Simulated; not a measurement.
**Fe2O3 (Hematite): a series of runs**

Runs on Fe2O3 (Hematite), each read by itself: gap and moments.

Computed with an electronic-structure code (DFT PBE, scalar-relativistic, plane waves, PAW, unless a step's input says otherwise).

## Step 1: The structure to begin with

Symmetry: R-3c, No. 167, trigonal system. The conventional cell has a = 5.038 Å, b = 5.038 Å, c = 13.772 Å, α = 90.00°, β = 90.00°, γ = 120.00°. Fe (site symmetry 3) is surrounded by 6 O at 1.95 to 2.12 Å. Around O (site symmetry 2) lie 4 Fe at 1.95 to 2.12 Å.

Structure file:

```
Fe O
1.0
     2.51900    1.45435    4.59067
    -2.51900    1.45435    4.59067
     0.00000   -2.90869    4.59067
Fe O
4 6
Direct
  0.35530 0.35530 0.35530
  0.14470 0.14470 0.14470
  0.64470 0.64470 0.64470
  0.85530 0.85530 0.85530
  0.55590 0.94410 0.25000
  0.25000 0.55590 0.94410
  0.94410 0.25000 0.55590
  0.44410 0.05590 0.75000
  0.75000 0.44410 0.05590
  0.05590 0.75000 0.44410
```

## Step 2: The database's cell and atoms

The input, input.yaml:

```yaml
crystal:
  lattice:
    - [2.519, 1.4543453281, 4.5906666667]
    - [-2.519, 1.4543453281, 4.5906666667]
    - [0.0, -2.9086906562, 4.5906666667]
  atoms:
    - { symbol: Fe, position: [0.3553, 0.3553, 0.3553], spin: 0.95 }
    - { symbol: Fe, position: [0.1447, 0.1447, 0.1447], spin: 0.95 }
    - { symbol: Fe, position: [0.6447, 0.6447, 0.6447], spin: 0.95 }
    - { symbol: Fe, position: [0.8553, 0.8553, 0.8553], spin: 0.95 }
    - { symbol: O, position: [0.5559, 0.9441, 0.25] }
    - { symbol: O, position: [0.25, 0.5559, 0.9441] }
    - { symbol: O, position: [0.9441, 0.25, 0.5559] }
    - { symbol: O, position: [0.4441, 0.0559, 0.75] }
    - { symbol: O, position: [0.75, 0.4441, 0.0559] }
    - { symbol: O, position: [0.0559, 0.75, 0.4441] }
basis:
  ecutwfc: 420
kpoints:
  mp_grid: { grid: [9, 9, 9] }
hamiltonian:
  xc: pbe
scf:
  occupations: { method: gaussian, width: 0.1 }
output:
  forces: true
  stress: true
  eigenvalues: true
  populations: true
magnetization:
  spin_polarized: true
```

Run with:

```bash
$ dft run input.yaml --threads 4 --pin off --max-ram 10240MiB --backend cpu --events-out ev --progress --plain --runs-dir out
```

The log of the run (excerpt; [...] marks lines left out):

```text
Warning: RAYON_NUM_THREADS=4 ignored (pool sized by the plan → 4); use --threads N
[...]
Pseudopotentials: kind: paw
Pseudopotential: Fe, paw, valence charge 16, recommended cutoff 420 eV (normal), Fe.paw
Pseudopotential: O, paw, valence charge 6, recommended cutoff 420 eV (normal), O.paw
Functional definition: PBE
[...]
Crystal: 10 atoms, lattice volume = 100.907 Å³
Basis set: ecut = 420 eV, 1947 PW (Γ), exchange–correlation on 80×80×80 points (8 copies of the dense FFT grid, shifted against one another)
Bands: 63, of which v1, the nominal top of the filled ones, is band 50 counted from 1 (49 counted from 0)
Symmetry: 12 space group operations
Space group: R-3c (ITA 167), of the structure as read, at distance tolerance 4.7e-5 Å
Magnetic group: BNS 167.103 (UNI 1333), of the structure as read, at distance tolerance 4.7e-5 Å
k-points: 85 of 729
[...]
Starting moments: Σ|m| = 3.8 μB on 4 of 10 sites
[...]
SCF iter   1: F=—  HF=-21319.749369 eV  |F-HF|=—  |Δ(HF+E_count)|=         —  Δρ=1.43e-1 (↑1.43e-1 ↓4.79e-2)  dr2=1.86e1  dr2_m=5.17e0  M=6.891 μB ∫|m|=7.006 μB  β_m=0.30  ethr=3.10e-3  ⟨swp⟩=6.2  Hψ=34657  notcnv=0
[...]
spin=Collinear: Kerker preconditioning applied to the charge; magnetization (m = ρ↑ − ρ↓) channel mixes plain (no charge-response kernel on spin).
[...]
Starting moments: Σ|m| = 3.8 μB on 4 of 10 sites; this step starts from the density that it was given
[...]
spin=Collinear: Kerker preconditioning applied to the charge; magnetization (m = ρ↑ − ρ↓) channel mixes plain (no charge-response kernel on spin).
[...]
WARN: an SCF from antiferromagnetic starting moments (-3.18, 3.18, -3.18, 3.18, 0.00, 0.00, 0.00, 0.00, 0.00, 0.00 Bohr magnetons, atom by atom) was not made, by what the run has read of turns of its moments that order reads lower: the deck asks for what bars it, or types moments that do [...]
SCF converged after 14 iterations
Magnetization: 14.1259 μB (57.0629 up, 42.9371 down)
Absolute magnetization: 14.1393 μB (∫|ρ↑−ρ↓|, with the PAW one-centre terms)
Spin contamination: 0.1544 ħ² per cell (⟨S²⟩ above its minimum at these occupations)
[...]
Free energy (F): -21322.557779 eV
[...]
E sigma→0 (E₀):  -21322.526019 eV
Entropy (-TS):   -0.063520 eV (-6.352 meV/atom)
Fermi energy:    11.539819 eV
[...]
--- Forces (eV/Å), atoms counted from 1 ---
  atom   1  Fe     0.00000000    -0.00000000    -0.87459555
  atom   2  Fe     0.00000000     0.00000000     0.87459555
  atom   3  Fe    -0.00000000     0.00000000     0.87459555
  atom   4  Fe    -0.00000000    -0.00000000    -0.87459555
  atom   5  O      0.12700405     0.00000000    -0.00000000
  atom   6  O     -0.06350203     0.10998873    -0.00000000
  atom   7  O     -0.06350203    -0.10998873     0.00000000
  atom   8  O     -0.12700405     0.00000000     0.00000000
[...]
--- Stress (GPa, compression-positive) ---
       -3.870560       0.000000       0.000000
        0.000000      -3.870560      -0.000000
        0.000000      -0.000000      -4.183902
  P = ⅓ Tr σ = -3.9750 GPa (-39.750 kbar)
--- Band table (eV; the first three rows and the last of 170) ---
[...]
--- Löwdin populations: 10 sites ---
  site symbol       q [e]    m [muB]
     0     Fe     14.7025     3.1313
     1     Fe     14.7025     3.1313
     2     Fe     14.7025     3.1313
     3     Fe     14.7025     3.1313
     4      O      6.7915     0.2558
     5      O      6.7915     0.2558
     6      O      6.7915     0.2558
     7      O      6.7915     0.2558
     8      O      6.7915     0.2558
     9      O      6.7915     0.2558
  spilling = 0.004409 (of n_electrons = 100.000000)
```

Caution: the run may have ended on a state that is not the lowest.

Wall time 3.1 min (4 threads of an Arm CPU, shared host); peak memory 3.2 GiB.

## Step 3: The database's cell, atoms relaxed

input.yaml, as its differences from that of step 2:

```diff
@@ -31 +31,5 @@
   spin_polarized: true
+relax:
+  adjacent_minimum: "off"
+  f_tol: 0.01
+  max_steps: 40
```

Run with:

```bash
$ dft run input.yaml --threads 4 --pin off --max-ram 10240MiB --backend cpu --events-out ev --progress --plain --runs-dir out
```

The log of the run (excerpt; [...] marks lines left out):

```text
Warning: output.stress: scf.convergence.dr2_threshold = 1e-7 eV (the SCF's general default) is looser than the 1e-9 eV advised for a printed stress (1e-10 eV for each atom of the cell: 10). What an SCF threshold leaves in a stress goes as its square root, and in the free energy as the [...]
Warning: RAYON_NUM_THREADS=4 ignored (pool sized by the plan → 4); use --threads N
[...]
Pseudopotentials: kind: paw
Pseudopotential: Fe, paw, valence charge 16, recommended cutoff 420 eV (normal), Fe.paw
Pseudopotential: O, paw, valence charge 6, recommended cutoff 420 eV (normal), O.paw
Functional definition: PBE
[...]
Crystal: 10 atoms, lattice volume = 100.907 Å³
Basis set: ecut = 420 eV, 1947 PW (Γ), exchange–correlation on 80×80×80 points (8 copies of the dense FFT grid, shifted against one another)
Bands: 63, of which v1, the nominal top of the filled ones, is band 50 counted from 1 (49 counted from 0)
Symmetry: 12 space group operations
Space group: R-3c (ITA 167), of the structure as read, at distance tolerance 4.7e-5 Å
Magnetic group: BNS 167.103 (UNI 1333), of the structure as read, at distance tolerance 4.7e-5 Å
k-points: 85 of 729
[...]
WARN: an SCF from antiferromagnetic starting moments (-2.94, 2.94, -2.94, 2.94, 0.00, 0.00, 0.00, 0.00, 0.00, 0.00 Bohr magnetons, atom by atom) was not made, by what the run has read of turns of its moments that order reads lower: the deck asks for what bars it, or types moments that do [...]
  atoms:
    - { symbol: Fe, position: [0.3463337229794927, 0.3463337229794927, 0.3463337229794927] }
    - { symbol: Fe, position: [0.1536662770205072, 0.1536662770205072, 0.1536662770205072] }
    - { symbol: Fe, position: [0.6536662770205074, 0.6536662770205074, 0.6536662770205074] }
    - { symbol: Fe, position: [0.8463337229794926, 0.8463337229794926, 0.8463337229794926] }
    - { symbol: O, position: [0.5649215497393172, 0.9350784502606829, 0.25000000000000006] }
    - { symbol: O, position: [0.2500000000000001, 0.5649215497393172, 0.9350784502606829] }
    - { symbol: O, position: [0.9350784502606829, 0.2500000000000001, 0.5649215497393172] }
    - { symbol: O, position: [0.4350784502606828, 0.06492154973931724, 0.7499999999999999] }
    - { symbol: O, position: [0.75, 0.4350784502606828, 0.06492154973931735] }
    - { symbol: O, position: [0.06492154973931719, 0.75, 0.4350784502606828] }
--- Löwdin populations: 10 sites ---
  site symbol       q [e]    m [muB]
     0     Fe     14.7526     2.8974
     1     Fe     14.7526     2.8974
     2     Fe     14.7526     2.8974
     3     Fe     14.7526     2.8974
     4      O      6.7616     0.1949
     5      O      6.7616     0.1949
     6      O      6.7616     0.1949
     7      O      6.7616     0.1949
     8      O      6.7616     0.1949
     9      O      6.7616     0.1949
  spilling = 0.004202 (of n_electrons = 100.000000)
```

Caution: the run may have ended on a state that is not the lowest.

Run time: 2.6 min. Hardware: 4 threads of an Arm CPU, shared host; peak memory 1.1 GiB.

## Step 4: Results

| step | level | volume (Å³/atom) | pressure (GPa) | gap on the mesh (eV) | largest spin moment (μB) | time |
| --- | --- | --- | --- | --- | --- | --- |
| 2 | PBE, scalar-relativistic | 10.091 | -4.0 | metal | 2.94 | 3.1 min |
| 3 | PBE, scalar-relativistic | 10.091 | -8.5 | metal | 2.74 | 2.6 min |

A relaxation can end in another state than it starts from.

Each row holds for the state that its run reached, which need not be the ground state, so the rows aren't joined into a trend here.
